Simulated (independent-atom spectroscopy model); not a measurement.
# Characterising NbAs on paper

Aim: from the formula and density of NbAs, work out its electron mean free paths, its core-loss edges, its X-ray refractive index and its attenuation of X-rays.

The numbers are computed with independent-atom spectroscopy model (version 2): independent atoms, textbook formulas over atomic cross sections; no chemical shifts or fine structure; level and line energies, yields and scattering factors come from tables.

## 1. What is given

| Item | Value |
| --- | --- |
| formula | NbAs |
| density | 8.011 g/cm³ (from a deposited cell) |
| molar mass | 167.83 g/mol |
| atoms per volume | 57.5 per nm³ |

```tsv
element	atoms (%)	mass (%)
Nb	50.0	55.4
As	50.0	44.6
```

## 2. How far electrons travel

Model: electron mean free paths: inelastic by TPP-2M with the stated gap parameter, elastic and transport from Dirac partial-wave cross sections of free atoms, attenuation length as the inelastic path times 1 - 0.738 albedo.

Settings:

```json
{
  "elements": ["Nb", "As"],
  "counts": [1, 1],
  "density": 8.011,
  "electron_energy": [100.0, 200.0, 412.0, 700.0, 1130.0, 1200.0, 1400.0, 10000.0],
  "valence_electrons": 10,
  "tpp_gap_parameter": 0.0
}
```

Units: density in g/cm³, electron_energy in eV, tpp_gap_parameter in eV.

The script writes no log. Its result record:

```text
status: converged
inelastic [nm]: [0.49663, 0.64984, 0.99797, 1.4396, 2.0517, 2.1475, 2.4169, 11.974]
elastic [nm]: [0.23111, 0.33541, 0.48608, 0.63838, 0.8254, 0.85324, 0.929, 3.161]
transport [nm]: [0.83466, 1.011, 1.66, 2.7645, 4.8695, 5.2527, 6.379, 111.34]
albedo: [0.37305, 0.39127, 0.37547, 0.34243, 0.29643, 0.2902, 0.27478, 0.097105]
attenuation_length [nm]: [0.35991, 0.46219, 0.72144, 1.0758, 1.6028, 1.6876, 1.9268, 11.116]
plasmon_energy [eV]: 19.898
```

```tsv
energy (eV)	inelastic (nm)	elastic (nm)	transport (nm)	3 × attenuation length (nm)
100.0	0.497	0.231	0.835	1.08
200.0	0.650	0.335	1.01	1.39
412.0	0.998	0.486	1.66	2.16
700.0	1.44	0.638	2.76	3.23
1130	2.05	0.825	4.87	4.81
1200	2.15	0.853	5.25	5.06
1400	2.42	0.929	6.38	5.78
10000	12.0	3.16	111	33.3
```

## 3. Energy-loss signals

Model: core-loss signal of a thin specimen = atoms x partial cross section (first Born, Dirac-Hartree-Slater continuum), each subshell from its own tabulated edge; single scattering, no white lines; K, p, d and f edges from 35 to 3200 eV, the lower partner alone where a pair is split widely.

Settings:

```json
{
  "elements": ["Nb", "As"],
  "counts": [1, 1],
  "density": 8.011,
  "beam_energy": 100,
  "collection_angle": 10,
  "window": 100
}
```

Units: density in g/cm³, beam_energy in keV, collection_angle in mrad, window in eV.

The script writes no log. Its result record:

```text
status: converged
edge_element: ["As", "As", "Nb", "Nb", "As"]
edge_name: ["M45", "M23", "M45", "M23", "L3"]
edge_energy [eV]: [41.7, 141.2, 202.3, 360.6, 1323.6]
edge_cross_section [b]: [242540.0, 11428.0, 36311.0, 3609.2, 239.78]
edge_signal [% of strongest]: [100.0, 4.7118, 14.971, 1.4881, 0.098862]
```

Spectrum (EELS); heights are relative areas.

```
As M45 41.70       100 ################################
As M23 141.2      4.71 ###################
Nb M45 202.3      15.0 ########################
Nb M23 360.6      1.49 ##############
  As L3 1324    0.0989 ###
```
(bars on a logarithmic scale, % of the strongest)

## 4. δ and β against photon energy

Model: refractive index n = 1 - delta + i beta from Henke atomic scattering factors, independent atoms (rough under about 100 eV); 1/e length of the intensity, critical angle sqrt(2 delta) where beta is under 0.3 delta.

Settings:

```json
{
  "elements": ["Nb", "As"],
  "counts": [1, 1],
  "density": 8.011,
  "photon_energy": [76.6, 125.0, 183.3, 212.0, 1253.6, 2920.0, 2984.3, 4510.8, 5414.7, 8047.8]
}
```

Units: density in g/cm³, photon_energy in eV.

The script writes no log. Its result record:

```text
status: converged
delta: [0.060446, 0.020394, 0.010872, 0.0077814, 0.00066648, 0.0001605, 0.0001551, 7.1985e-05, 4.9957e-05, 2.2328e-05]
beta: [0.022897, 0.01547, 0.0096251, 0.0079508, 0.00013669, 4.4525e-05, 4.1218e-05, 9.2974e-06, 4.7458e-06, 1.0821e-06]
attenuation_length [um]: [0.056254, 0.051023, 0.055923, 0.058534, 0.5758, 0.75887, 0.8021, 2.3526, 3.8395, 11.329]
critical_angle [deg]: ["-", "-", "-", "-", 2.0918, 1.0265, 1.0091, 0.68748, 0.57271, 0.38288]
electron_density [1/A^3]: 2.1272
```

As a table, with the wavelength and the ratio β/δ:

```tsv
energy (eV)	λ (nm)	δ	β	β/δ	1/e length (μm)
76.600	16.19	0.0604	0.0229	0.38	0.0563
125.00	9.919	0.0204	0.0155	0.76	0.0510
183.30	6.764	0.0109	0.00963	0.89	0.0559
212.00	5.848	0.00778	0.00795	1.0	0.0585
1253.6	0.9890	6.66e-04	1.37e-04	0.21	0.576
2920.0	0.4246	1.60e-04	4.45e-05	0.28	0.759
2984.3	0.4155	1.55e-04	4.12e-05	0.27	0.802
4510.8	0.2749	7.20e-05	9.30e-06	0.13	2.35
5414.7	0.2290	5.00e-05	4.75e-06	0.095	3.84
8047.8	0.1541	2.23e-05	1.08e-06	0.048	11.3
```

## 5. Mass attenuation

Model: mass attenuation by the mixture rule over the Elam, Ravel and Sieber tables (photoabsorption, coherent and incoherent scattering); narrow-beam half-value layer.

Settings:

```json
{
  "elements": ["Nb", "As"],
  "counts": [1, 1],
  "density": 8.011,
  "photon_energy": [1.66, 14.9, 20, 50, 59.54, 80, 108.0, 140.5, 150, 300]
}
```

Units: density in g/cm³, photon_energy in keV.

The script writes no log. Its result record:

```text
status: converged
mass_attenuation [cm^2/g]: [2832.8, 59.824, 63.054, 5.3008, 3.2842, 1.4853, 0.69712, 0.38754, 0.33982, 0.12647]
half_value_layer [mm]: [0.00030544, 0.014463, 0.013722, 0.16323, 0.26346, 0.58254, 1.2412, 2.2327, 2.5462, 6.8415]
photo_share [%]: [99.797, 97.76, 98.498, 93.647, 91.38, 85.286, 74.852, 61.657, 57.899, 20.54]
coherent_share [%]: [0.20264, 2.0949, 1.345, 4.0496, 4.8708, 6.4832, 8.1566, 9.1258, 9.2291, 6.6847]
incoherent_share [%]: [0.00045846, 0.14479, 0.15667, 2.3036, 3.7492, 8.2309, 16.992, 29.217, 32.872, 72.775]
```

Linear coefficient and transmission through 1 mm:

```tsv
energy (keV)	μ/ρ (cm²/g)	μ (1/cm)	half-value layer (mm)	through 1 mm
1.660	2830	22700	3.05e-04	< 1e-13
14.90	59.8	479	0.0145	< 1e-13
20.00	63.1	505	0.0137	< 1e-13
50.00	5.30	42.5	0.163	0.014
59.54	3.28	26.3	0.263	0.072
80.00	1.49	11.9	0.583	0.30
108.0	0.697	5.58	1.24	0.57
140.5	0.388	3.10	2.23	0.73
150.0	0.340	2.72	2.55	0.76
300.0	0.126	1.01	6.84	0.90
```

## 6. Results

| quantity | value |
| --- | --- |
| inelastic path at 1130 eV | 2.05 nm |
| attenuation length there | 1.60 nm |
| free-electron plasmon energy | 19.9 eV |
| strongest loss edge | As M45, 41.70 eV |
| δ, β at 8047.8 eV | 2.23e-05, 1.08e-06 |
| 1/e length at 8047.8 eV | 11.3 μm |
| critical angle there | 0.383° |
| half-value layer at 1.660 and 300.0 keV | 3.05e-04 and 6.84 mm |

In words: Three attenuation lengths at 1130 eV make 4.8 nm, the depth that gives 95 % of the signal at normal exit. Above that the inelastic path grows about as energy to the power 0.81. With the gap parameter at zero the paths are too short if the compound is an insulator. In the loss spectrum the strongest is As M45 at 41.70 eV; As gives 86 % of the summed signal with 50 % of the atoms. From 76.60 to 8047.8 eV the 1/e length grows by a factor of 200. Compton scattering overtakes photoabsorption between 150.0 and 300.0 keV. μ/ρ rises across an edge between 14.9 and 20 keV. These are estimates from free-atom data; close to edges a real sample differs.
